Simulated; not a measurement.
A run of the program is set up as follows.

input.yaml

```yaml
crystal:
  lattice:
    - [3.0421080792, 0.0, 0.0]
    - [-1.5210540396, 2.6345428776, 0.0]
    - [0.0, 0.0, 2.70297231]
  atoms:
    - { symbol: Ir, position: [0.6666666667, 0.3333333333, 0.0] }
    - { symbol: B, position: [0.0, 0.0, 0.5] }
kpoints:
  mp_grid: { grid: [10, 10, 10] }
  band_path:
    path:
      - [0.0, 0.0, 0.0]
      - [0.5, 0.0, 0.0]
      - [0.3333333333, 0.3333333333, 0.0]
      - [0.0, 0.0, 0.0]
      - [0.0, 0.0, 0.5]
      - [0.5, 0.0, 0.5]
      - [0.3333333333, 0.3333333333, 0.5]
      - [0.0, 0.0, 0.5]
    npoints: 12
scf:
  occupations: { method: fermi_dirac, width: 0.05 }
hamiltonian:
  xc: pbesol
  pseudopotentials: { kind: all_electron, lapw: { basis_error: 0.001 } }
output:
  forces: true
  stress: true
  eigenvalues: true
```

Potentials or basis: all-electron LAPW, scalar-relativistic.

The run is started by

```bash
$ dft run input.yaml --threads 1 --pin off --max-ram 3072MiB --backend cpu --events-out ev --progress --plain --runs-dir out
```

(1) Predict the pressure.

(2) What does it give for the band gap along the path?

Results:

(1) -5.5 GPa.

(2) none (metal or under the smearing width).

Caveat: spin-orbit coupling is left out, which moves the levels of the heavy elements.

Timing: a run of the PBEsol band structure behind this (2 atoms in its input) took 26 s (wall time) on one thread of Intel Xeon Platinum 8259CL (Skylake/Cascade Lake), with a peak memory of 0.4 GiB. The host was shared, so the time is rough. The program was a development build.
